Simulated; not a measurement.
# Sn2Ir: vibrational, elastic and dielectric response

Aim: for Sn2Ir, relax the cell, relax to small forces and stress, compute the phonons at Γ and, if it has a gap, its response to an electric field and compute the elastic constants.

Program: an electronic-structure code. Level of theory: DFT LDA, scalar-relativistic, plane waves, PAW. These are calculated values, not measurements.

## Step 1: The structure to begin with

It takes space group Fm-3m (No. 225, cubic). The conventional cell has a = 6.338 Å, b = 6.338 Å, c = 6.338 Å, α = 90.00°, β = 90.00°, γ = 90.00°. Sn (site symmetry -43m) has 4 Ir at 2.74 Å as nearest neighbours. Ir (site symmetry m-3m) is surrounded by 8 Sn at 2.74 Å.

As a file:

```
Sn Ir
1.0
     0.00000    3.16900    3.16900
     3.16900    0.00000    3.16900
     3.16900    3.16900    0.00000
Sn Ir
2 1
Cartesian
  1.5845 1.5845 1.5845
  4.7535 4.7535 4.7535
  0.0000 0.0000 0.0000
```

The structure comes from the Crystallography Open Database.

## Step 2: A first look at the start

input.yaml

```yaml
crystal:
  lattice:
    - [0.0, 3.169, 3.169]
    - [3.169, 0.0, 3.169]
    - [3.169, 3.169, 0.0]
  atoms:
    - { symbol: Sn, position: [0.25, 0.25, 0.25] }
    - { symbol: Sn, position: [0.75, 0.75, 0.75] }
    - { symbol: Ir, position: [0.0, 0.0, 0.0] }
basis:
  ecutwfc: 420
kpoints:
  mp_grid: { grid: [6, 6, 6] }
hamiltonian:
  xc: lda
scf:
  occupations: { method: gaussian, width: 0.1 }
output:
  forces: true
  stress: true
  eigenvalues: true
```

Command:

```console
$ dft run input.yaml --threads 1 --pin off --max-ram 3072MiB --backend cpu --events-out ev --progress --plain --runs-dir out
```

What it wrote, cut to the lines that bear on the results:

```text
[...]
SCF converged after 6 iterations
Free energy (F): -23423.345736 eV
[...]
E sigma→0 (E₀):  -23423.338747 eV
Entropy (-TS):   -0.013979 eV (-4.660 meV/atom)
Fermi energy:    14.479704 eV
[...]
--- Forces (eV/Å), atoms counted from 1 ---
  atom   1  Sn    -0.00000000    -0.00000000     0.00000000
  atom   2  Sn    -0.00000000    -0.00000000     0.00000000
  atom   3  Ir    -0.00000000    -0.00000000     0.00000000
[...]
--- Stress (GPa, compression-positive) ---
       -2.207193      -0.000000       0.000000
        0.000000      -2.207193      -0.000000
        0.000000       0.000000      -2.207193
  P = ⅓ Tr σ = -2.2072 GPa (-22.072 kbar)
--- Band table (eV; the first three rows and the last of 16) ---
  k-point 0: bands = ["-77.1391", "-33.9996", "-33.9996", "-33.9996", "-6.9733", "-6.9733", "-6.8526", "-6.8526", "-6.8526", "-6.6912", "-6.6912", "-6.6912", "-6.5555", "-6.5555", "2.8588", "10.0579", "10.0579", "10.0579", "12.0768", "12.3418", "12.3418", "18.0613", "18.0613", "18.0613", [...]
[...]
```

Wall time 1.7 s (1 thread of Arm Neoverse V2, shared host); peak memory 0.31 GiB.

Read-out: pressure -2.2 GPa, largest force 0.00 eV/Å, gap on this mesh none (metal). The gap decides the next run's mesh: 12×12×12 points.

## Step 3: Relaxing cell and atoms

Changes to input.yaml since step 2:

```diff
@@ -12,3 +12,3 @@
 kpoints:
-  mp_grid: { grid: [6, 6, 6] }
+  mp_grid: { grid: [12, 12, 12] }
 hamiltonian:
@@ -21 +21,10 @@
   eigenvalues: true
+  write_density: true
+  write_potential: true
+  elf: true
+  volumetric_format: npy
+relax:
+  adjacent_minimum: "off"
+  f_tol: 0.005
+  max_steps: 80
+  cell: { stress_tol: 0.05 }
```

Command:

```console
$ dft run input.yaml --threads 1 --pin off --max-ram 3072MiB --backend cpu --events-out ev --progress --plain --runs-dir out
```

What it wrote:

```text
Warning: RAYON_NUM_THREADS=1 ignored (pool sized by the plan → 1); use --threads N
Engine: dft, aarch64-unknown-linux-gnu
Pseudopotentials: kind: paw
Pseudopotential: Sn, paw, valence charge 14, recommended cutoff 420 eV (normal), Sn.paw
Pseudopotential: Ir, paw, valence charge 17, recommended cutoff 420 eV (normal), Ir.paw
Functional definition: SPW92
  exchange = slater_x
  correlation = pw_c
Crystal: 3 atoms, lattice volume = 63.650 Å³
Basis set: ecut = 420 eV, 1243 PW (Γ)
Bands: 27, of which v1, the nominal top of the filled ones, is band 23 counted from 1 (22 counted from 0)
Symmetry: 48 space group operations
Space group: Fm-3m (ITA 225), of the structure as read, at distance tolerance 4.0e-5 Å
k-points: 72 of 1728
Non-local potential: Sn, projectors of the file, l = 0: 2, l = 1: 2, l = 2: 2, l = 3: 2
Non-local potential: Ir, projectors of the file, l = 0: 3, l = 1: 2, l = 2: 2, l = 3: 1
PAW form: soft (Blöchl's): semilocal exchange-correlation on the pseudo side does not see the compensation charge
PAW frozen core: Sn, regenerated for the run's functional, and the local potential with it (the file was generated under x = pbe(κ = 0.804, μ = 0.2195149727645171), c = pbe(β = 0.06672455060314922))
PAW frozen core: Ir, regenerated for the run's functional, and the local potential with it (the file was generated under x = pbe(κ = 0.804, μ = 0.2195149727645171), c = pbe(β = 0.06672455060314922))
PAW one-centre angular grid: Sn, 590 points (default); XC on 64 Gauss nodes
PAW one-centre angular grid: Ir, 590 points (default); XC on 64 Gauss nodes
Initial density: superposition of atomic densities (neutral atoms: chi_scale 0, normalization atom), corrected by the library's trained network
Initial wavefunctions: pseudopotential atomic-orbital guess
Functional: x = slater, c = lda
SCF iter   1: F=—  HF=-23423.346174 eV  |F-HF|=—  |Δ(HF+E_count)|=         —  Δρ=8.20e-3  dr2=1.81e-2  ethr=1.77e-3  ⟨swp⟩=6.1  Hψ=8272  notcnv=0
preconditioner: auto → LDOS  [metal: Δε(μ)=0.023 eV  Ē_g=16.881 eV  σ=0.100 eV  W_gap=0.13  n_scr=14 (ndim 8)  ℏωp=28.3 eV  f_vac=0.036  D(μ)=1.82/eV (n_scr^D=14)  β→1.0]
SCF iter   2: F=—  HF=-23423.343713 eV  |F-HF|=—  |Δ(HF+E_count)|=   2.46e-3  Δρ=3.45e-3  dr2=6.87e-3  ethr=4.03e-5  ⟨swp⟩=2.0  Hψ=4146  notcnv=0  defer=27
SCF iter   3: F=—  HF=-23423.340390 eV  |F-HF|=—  |Δ(HF+E_count)|=   3.32e-3  Δρ=7.50e-4  dr2=2.35e-4  ethr=1.53e-5  ⟨swp⟩=2.0  Hψ=3242  notcnv=0  defer=27
SCF iter   4: F=—  HF=-23423.340337 eV  |F-HF|=—  |Δ(HF+E_count)|=   5.32e-5  Δρ=1.61e-4  dr2=1.08e-5  ethr=5.23e-7  ⟨swp⟩=2.1  Hψ=3463  notcnv=0  defer=27
SCF iter   5: F=—  HF=-23423.340334 eV  |F-HF|=—  |Δ(HF+E_count)|=   3.06e-6  Δρ=3.59e-5  dr2=6.14e-7  ethr=2.40e-8  ⟨swp⟩=2.0  Hψ=3474  notcnv=0  defer=27
SCF iter   6: F=-23423.340334 eV  HF=-23423.340334 eV  |F-HF|=3.57e-9  |Δ(HF+E_count)|=   5.41e-8  Δρ=5.67e-6  dr2=1.31e-8  ethr=2.22e-10  ⟨swp⟩=11.1  Hψ=14177  notcnv=0
SCF 1 converged in 6 iterations: F = -23423.340334 eV  dr2 = 1.31e-8
relax step   1: F+E_penalty+E_count = -23423.34033352 eV  Δ(F+E_penalty+E_count) = +0.000e0 eV  max|allowed force component| = 1.696e-17 eV/Å  Δτ_max = 0.0000 Å  P = -2.105 GPa  Ω = 63.650 Å³  (6 SCF iters, dr2 threshold 1.00e-7 eV, accepted)
Crystal: 3 atoms, lattice volume = 60.682 Å³
Initial density: handed on by an earlier stage of this run
Initial wavefunctions: those handed on with the density
iter 1 solved again at ethr=1.39e-5 eV; its pass at ethr=3.10e-3 eV (dr2=6.25e-3 eV) is discarded
SCF iter   1: F=—  HF=-23423.323994 eV  |F-HF|=—  |Δ(HF+E_count)|=         —  Δρ=2.48e-3  dr2=6.30e-3  ethr=1.39e-5  ⟨swp⟩=2.0  Hψ=10184  notcnv=0
preconditioner: auto → LDOS  [metal: Δε(μ)=0.017 eV  Ē_g=17.195 eV  σ=0.100 eV  W_gap=0.09  n_scr=14 (ndim 8)  ℏωp=29.0 eV  f_vac=0.027  D(μ)=1.71/eV (n_scr^D=14)  β→1.0]
SCF iter   2: F=—  HF=-23423.322610 eV  |F-HF|=—  |Δ(HF+E_count)|=   1.38e-3  Δρ=5.04e-4  dr2=9.84e-5  ethr=1.39e-5  ⟨swp⟩=2.0  Hψ=2542  notcnv=0
SCF iter   3: F=—  HF=-23423.322612 eV  |F-HF|=—  |Δ(HF+E_count)|=   2.59e-6  Δρ=2.17e-4  dr2=3.15e-5  ethr=2.19e-7  ⟨swp⟩=2.0  Hψ=3271  notcnv=0
SCF iter   4: F=—  HF=-23423.322601 eV  |F-HF|=—  |Δ(HF+E_count)|=   1.09e-5  Δρ=3.89e-5  dr2=6.99e-7  ethr=7.01e-8  ⟨swp⟩=2.0  Hψ=3270  notcnv=0
SCF iter   5: F=-23423.322601 eV  HF=-23423.322601 eV  |F-HF|=4.33e-10  |Δ(HF+E_count)|=   9.74e-8  Δρ=4.78e-6  dr2=5.64e-9  ethr=6.67e-10  ⟨swp⟩=10.5  Hψ=13976  notcnv=0
SCF 2 converged in 5 iterations: F = -23423.322601 eV  dr2 = 5.64e-9
relax step   2: F+E_penalty+E_count = -23423.32260132 eV  Δ(F+E_penalty+E_count) = +1.773e-2 eV  max|allowed force component| = 1.357e-16 eV/Å  Δτ_max = 0.0000 Å  P = +4.483 GPa  Ω = 60.682 Å³  energy of the carried Pulay correction = +1.383e-3 eV  (5 SCF iters, dr2 threshold 3.00e-7 eV, rejected (line search))
Crystal: 3 atoms, lattice volume = 62.670 Å³
iter 1 solved again at ethr=7.17e-6 eV; its pass at ethr=3.10e-3 eV (dr2=3.22e-3 eV) is discarded
SCF iter   1: F=—  HF=-23423.348396 eV  |F-HF|=—  |Δ(HF+E_count)|=         —  Δρ=1.72e-3  dr2=3.26e-3  ethr=7.17e-6  ⟨swp⟩=1.3  Hψ=10880  notcnv=0
preconditioner: auto → LDOS  [metal: Δε(μ)=0.003 eV  Ē_g=17.022 eV  σ=0.100 eV  W_gap=0.02  n_scr=14 (ndim 8)  ℏωp=28.5 eV  f_vac=0.036  D(μ)=1.82/eV (n_scr^D=14)  β→1.0]
SCF iter   2: F=—  HF=-23423.347723 eV  |F-HF|=—  |Δ(HF+E_count)|=   6.74e-4  Δρ=3.52e-4  dr2=4.87e-5  ethr=7.17e-6  ⟨swp⟩=2.0  Hψ=2521  notcnv=0
SCF iter   3: F=—  HF=-23423.347729 eV  |F-HF|=—  |Δ(HF+E_count)|=   6.60e-6  Δρ=1.50e-4  dr2=1.82e-5  ethr=1.08e-7  ⟨swp⟩=2.9  Hψ=3509  notcnv=0
SCF iter   4: F=—  HF=-23423.347724 eV  |F-HF|=—  |Δ(HF+E_count)|=   4.83e-6  Δρ=3.53e-5  dr2=7.77e-7  ethr=4.04e-8  ⟨swp⟩=3.0  Hψ=3592  notcnv=0
SCF iter   5: F=—  HF=-23423.347724 eV  |F-HF|=—  |Δ(HF+E_count)|=   7.54e-7  Δρ=5.00e-6  dr2=9.25e-9  ethr=1.73e-9  ⟨swp⟩=2.0  Hψ=3473  notcnv=0
SCF iter   6: F=—  HF=-23423.347724 eV  |F-HF|=—  |Δ(HF+E_count)|=   2.08e-9  Δρ=1.13e-6  dr2=5.53e-10  ethr=2.06e-11  ⟨swp⟩=2.0  Hψ=3236  notcnv=0
SCF iter   7: F=-23423.347724 eV  HF=-23423.347724 eV  |F-HF|=0.00e0  |Δ(HF+E_count)|=  8.73e-11  Δρ=2.14e-7  dr2=1.76e-11  ethr=1.00e-12  ⟨swp⟩=5.2  Hψ=10128  notcnv=0
SCF 3 converged in 7 iterations: F = -23423.347724 eV  dr2 = 1.76e-11
relax step   3: F+E_penalty+E_count = -23423.34772362 eV  Δ(F+E_penalty+E_count) = -7.390e-3 eV  max|allowed force component| = 7.093e-17 eV/Å  Δτ_max = 0.0000 Å  P = -0.135 GPa  Ω = 62.670 Å³  energy of the carried Pulay correction = +4.494e-4 eV  (7 SCF iters, accepted)
Crystal: 3 atoms, lattice volume = 62.607 Å³
iter 1 solved again at ethr=5.46e-9 eV; its pass at ethr=3.10e-3 eV (dr2=2.46e-6 eV) is discarded
SCF iter   1: F=—  HF=-23423.347780 eV  |F-HF|=—  |Δ(HF+E_count)|=         —  Δρ=5.18e-5  dr2=2.89e-6  ethr=5.46e-9  ⟨swp⟩=3.0  Hψ=9739  notcnv=0
preconditioner: auto → LDOS  [metal: Δε(μ)=0.011 eV  Ē_g=17.020 eV  σ=0.100 eV  W_gap=0.06  n_scr=14 (ndim 8)  ℏωp=28.5 eV  f_vac=0.036  D(μ)=1.83/eV (n_scr^D=14)  β→1.0]
SCF iter   2: F=-23423.347779 eV  HF=-23423.347779 eV  |F-HF|=8.81e-9  |Δ(HF+E_count)|=   6.18e-7  Δρ=1.00e-5  dr2=3.47e-8  ethr=1.01e-10  ⟨swp⟩=7.6  Hψ=13252  notcnv=0
SCF 4 converged in 2 iterations: F = -23423.347779 eV  dr2 = 3.47e-8
relax step   4: F+E_penalty+E_count = -23423.34777946 eV  Δ(F+E_penalty+E_count) = -5.584e-5 eV  max|allowed force component| = 2.776e-17 eV/Å  Δτ_max = 0.0000 Å  P = -0.002 GPa  Ω = 62.607 Å³  energy of the carried Pulay correction = +4.785e-4 eV  (2 SCF iters, dr2 threshold 4.53e-8 eV, accepted)
Initial wavefunctions: pseudopotential atomic-orbital guess (no wavefunctions were taken with the density)
iter 1 solved again at ethr=1.26e-8 eV; its pass at ethr=3.10e-3 eV (dr2=5.67e-6 eV) is discarded
SCF iter   1: F=—  HF=-23423.347303 eV  |F-HF|=—  |Δ(HF+E_count)|=         —  Δρ=2.84e-5  dr2=1.01e-7  ethr=1.26e-8  ⟨swp⟩=4.0  Hψ=14527  notcnv=0
preconditioner: auto → LDOS  [metal: Δε(μ)=0.012 eV  Ē_g=17.021 eV  σ=0.100 eV  W_gap=0.06  n_scr=14 (ndim 8)  ℏωp=28.5 eV  f_vac=0.036  D(μ)=1.83/eV (n_scr^D=14)  β→1.0]
SCF iter   2: F=—  HF=-23423.347304 eV  |F-HF|=—  |Δ(HF+E_count)|=   4.99e-7  Δρ=7.75e-6  dr2=2.62e-8  ethr=2.24e-10  ⟨swp⟩=2.0  Hψ=3558  notcnv=0
SCF iter   3: F=—  HF=-23423.347304 eV  |F-HF|=—  |Δ(HF+E_count)|=   1.58e-8  Δρ=1.82e-6  dr2=1.17e-9  ethr=5.83e-11  ⟨swp⟩=2.0  Hψ=3266  notcnv=0
SCF iter   4: F=-23423.347304 eV  HF=-23423.347304 eV  |F-HF|=1.09e-11  |Δ(HF+E_count)|=  6.18e-10  Δρ=2.62e-7  dr2=1.82e-11  ethr=1.00e-12  ⟨swp⟩=5.2  Hψ=10413  notcnv=0
SCF 5 converged in 4 iterations: F = -23423.347304 eV  dr2 = 1.82e-11
relax step   5: F+E_penalty+E_count = -23423.34730390 eV  Δ(F+E_penalty+E_count) = +4.756e-4 eV  max|allowed force component| = 5.782e-17 eV/Å  Δτ_max = 0.0000 Å  P = +0.001 GPa  Ω = 62.607 Å³  stress off target by 1.01e-3 GPa  SCF on the basis re-selected at this cell (its energy is not comparable with the rows above)  (4 SCF iters)
basis re-selected at this cell: Δ(F+E_penalty+E_count) = +4.756e-4 eV, ΔP = +0.003 GPa vs the last step (what re-selecting the basis moved, of the pressure what is left beyond the Pulay correction that the steps carried, after the strain that the cell walked since its last selection, with what the two solves' SCF thresholds leave and, on support functions, any second-order correction that the steps lacked; it is no measure of the basis error at this ecutwfc). This SCF's stress stands 1.01e-3 GPa from its target on what of the cell is left free (relax.cell.stress_tol is 5.00e-2 GPa) and its largest allowed force component is 5.78e-17 eV/Å (relax.f_tol is 5.00e-3 eV/Å): within both
SCF converged after 4 iterations
Free energy (F): -23423.347304 eV
Harris-Foulkes:  -23423.347304 eV  (|F-HF|=1.09e-11)
Internal energy: -23423.338158 eV  (E = F + TS)
E sigma→0 (E₀):  -23423.342731 eV
Entropy (-TS):   -0.009146 eV (-3.049 meV/atom)
Fermi energy:    14.779090 eV
--- Per-component energies (eV) ---
  E_band       = -302.643315
  E_kinetic    = 1006.801469
  E_local      = -3234.556135  (includes V_loc(G=0)·N_el)
  E_nonlocal   = 26.522529
  E_hartree    = 1678.263563
  E_xc         = -1025.564209
  E_vxc        = -499.067099  (∫ρ·V_xc dr)
  E_paw        = -16949.660605  (= ΣΔE_a)
  E_vpaw       = -958.871142  (= ΣTr[D̂ρ^β])
  E_aug_tail   = 0.000052  (compensation charges beyond the density's cutoff)
  E_ewald      = -4926.406219
  E_core_change = 1.261399  (= ΣΔE_core)
  E_smearing   = -0.009146  (= −TS)
  E_closure    = -0.000000  (closes the sum)
  Σ components = -23423.347304   (vs F -23423.347304, Δ=0.00e0)
--- Forces (eV/Å), atoms counted from 1 ---
  atom   1  Sn     0.00000000     0.00000000    -0.00000000
  atom   2  Sn    -0.00000000    -0.00000000     0.00000000
  atom   3  Ir    -0.00000000     0.00000000     0.00000000
  max |Σ_I F_I| component: 4.16e-17 eV/Å
--- Stress (GPa, compression-positive) ---
        0.001012       0.000000       0.000000
        0.000000       0.001012       0.000000
        0.000000       0.000000       0.001012
  P = ⅓ Tr σ = 0.0010 GPa (0.010 kbar)
--- Band table (eV; the first three rows and the last of 72) ---
  k-point 0: bands = ["-76.8388", "-33.7062", "-33.7062", "-33.7062", "-6.6769", "-6.6769", "-6.5496", "-6.5496", "-6.5496", "-6.3797", "-6.3797", "-6.3797", "-6.2369", "-6.2369", "3.0457", "10.2907", "10.2907", "10.2907", "12.4842", "12.6126", "12.6126", "18.4366", "18.4366", "18.4366", "18.7778", "18.7778", "18.7778"]
  k-point 1: bands = ["-76.8388", "-33.7063", "-33.7062", "-33.7062", "-6.6695", "-6.6695", "-6.5492", "-6.5467", "-6.5467", "-6.3824", "-6.3824", "-6.3812", "-6.2447", "-6.2447", "3.1334", "9.9229", "10.3363", "10.3363", "12.5773", "12.5773", "12.8994", "17.0624", "17.8866", "17.8866", "18.8018", "18.9282", "18.9282"]
  k-point 2: bands = ["-76.8388", "-33.7065", "-33.7062", "-33.7062", "-6.6479", "-6.6479", "-6.5467", "-6.5380", "-6.5380", "-6.3904", "-6.3904", "-6.3867", "-6.2675", "-6.2675", "3.3933", "9.2084", "10.4626", "10.4626", "12.4963", "12.4963", "13.6762", "15.5199", "17.0994", "17.0994", "18.3658", "18.9758", "18.9758"]
  k-point 71: bands = ["-76.8388", "-33.7071", "-33.7071", "-33.7064", "-6.5763", "-6.5763", "-6.5366", "-6.5124", "-6.4588", "-6.4588", "-6.4258", "-6.4049", "-6.3444", "-6.3444", "6.9334", "6.9334", "9.0079", "9.8104", "12.2295", "12.2295", "12.2581", "12.7324", "13.9654", "18.2139", "18.2139", "20.3337", "20.7100"]
--- Relaxed structure (4 steps of the walk, 3 accepted, 1 SCFs on fresh bases) ---
  F+E_penalty+E_count = -23423.34730390 eV   max|allowed force component| = 5.782e-17 eV/Å   (the final SCF, on the basis selected at the relaxed cell)
  cell:  # Å, volume = 62.6074 Å³
    - [-1.5923037348264413e-35, 3.1516060431120136, 3.1516060431120136]
    - [3.1516060431120136, -2.0699949138172638e-35, 3.1516060431120136]
    - [3.1516060431120136, 3.1516060431120136, 4.299220152755654e-35]
  atoms:
    - { symbol: Sn, position: [0.25, 0.25, 0.25] }
    - { symbol: Sn, position: [0.75, 0.75, 0.75] }
    - { symbol: Ir, position: [1.239748608840307e-35, 6.488896973930118e-36, -1.7778522603369514e-35] }
```

Run time: 32 s. Hardware: 1 thread of Arm Neoverse V2, shared host; peak memory 0.4 GiB.

Relaxation path:

```csv
step,energy from step 1 (eV/cell),largest force component (eV/Å),pressure (GPa),volume (Å³)
1,0.0000,0.0000,-2.11,63.65
2,0.0177,0.0000,4.48,60.68
3,-0.0074,0.0000,-0.13,62.67
4,-0.0074,0.0000,0.00,62.61
5,-0.0070,0.0000,0.00,62.61
```

Step 1 is the start. Step 5 repeats the geometry before it on a plane-wave basis chosen anew for that cell, so its energy need not be comparable with the rows above. Step 2 was tried and not accepted.

Lengths and angles in the start's conventional setting:

|  | before | after | change |
| --- | --- | --- | --- |
| a (Å) | 6.338 | 6.303 | -0.5 % |
| b (Å) | 6.338 | 6.303 | -0.5 % |
| c (Å) | 6.338 | 6.303 | -0.5 % |
| volume (Å³/atom) | 21.22 | 20.87 | -1.6 % |
| shortest distance (Å) | 2.744 | 2.729 | -0.5 % |
| space group (0.01 Å) | Fm-3m | Fm-3m | same |

Forces and stress were held to the start's 48 operations: a distortion of lower symmetry was not tested.

Axes a, b and c in the maps are those of this run's conventional cell (a, b, c = 6.303, 6.303, 6.303 Å).

Density in a lattice plane of the grid's cell (edges 6.30 and 6.30 Å, at 0.250 of the third edge), which holds Sn.

Values in e/Å³, 12 rows by 12 columns:
```
 0.16  0.20  0.33  0.47  0.33  0.20  0.16  0.20  0.33  0.47  0.33  0.20
 0.18  0.33  1.77  4.97  1.77  0.33  0.18  0.33  1.77  4.96  1.77  0.33
 0.20  0.47  4.96 15.55  4.97  0.47  0.20  0.47  4.97 15.55  4.96  0.47
 0.18  0.33  1.77  4.96  1.77  0.33  0.18  0.33  1.77  4.97  1.77  0.33
 0.16  0.20  0.33  0.47  0.33  0.20  0.16  0.20  0.33  0.47  0.33  0.20
 0.16  0.16  0.18  0.20  0.18  0.16  0.16  0.16  0.18  0.20  0.18  0.16
 0.16  0.20  0.33  0.47  0.33  0.20  0.16  0.20  0.33  0.47  0.33  0.20
 0.18  0.33  1.77  4.96  1.77  0.33  0.18  0.33  1.77  4.97  1.77  0.33
 0.20  0.47  4.97 15.55  4.96  0.47  0.20  0.47  4.96 15.55  4.97  0.47
 0.18  0.33  1.77  4.97  1.77  0.33  0.18  0.33  1.77  4.96  1.77  0.33
 0.16  0.20  0.33  0.47  0.33  0.20  0.16  0.20  0.33  0.47  0.33  0.20
 0.16  0.16  0.18  0.20  0.18  0.16  0.16  0.16  0.18  0.20  0.18  0.16
```
Columns run along the first of these edges and rows up along the second, over one cell in 12 and 12 even steps from the bottom left corner. Atoms in the plane (fractional): Sn at (0.25, 0.25), Sn at (0.75, 0.75), Sn at (0.25, 0.75), Sn at (0.75, 0.25).

ELF in the same plane.

Ten even steps from '0' (0.00) to '9' (0.35):
```
889998889998889998889998
999988888999999988888999
999875457899999875457899
998841014889998841014889
988720002788988720002788
998841014889998841014889
999875457899999875457899
999988888999999988888999
889998889998889998889998
888999999988888999999988
889998889998889998889998
999988888999999988888999
999875457899999875457899
998841014889998841014889
988720002788988720002788
998841014889998841014889
999875457899999875457899
999988888999999988888999
889998889998889998889998
888999999988888999999988
```
Columns run along the first of these edges and rows up along the second, over one cell in 24 and 20 even steps from the bottom left corner. Atoms in the plane (fractional): Sn at (0.25, 0.25), Sn at (0.75, 0.75), Sn at (0.25, 0.75), Sn at (0.75, 0.25).

Both are smooth fields of the valence electrons: close to the nuclei they are not physical.

[end of part 1 of 3]
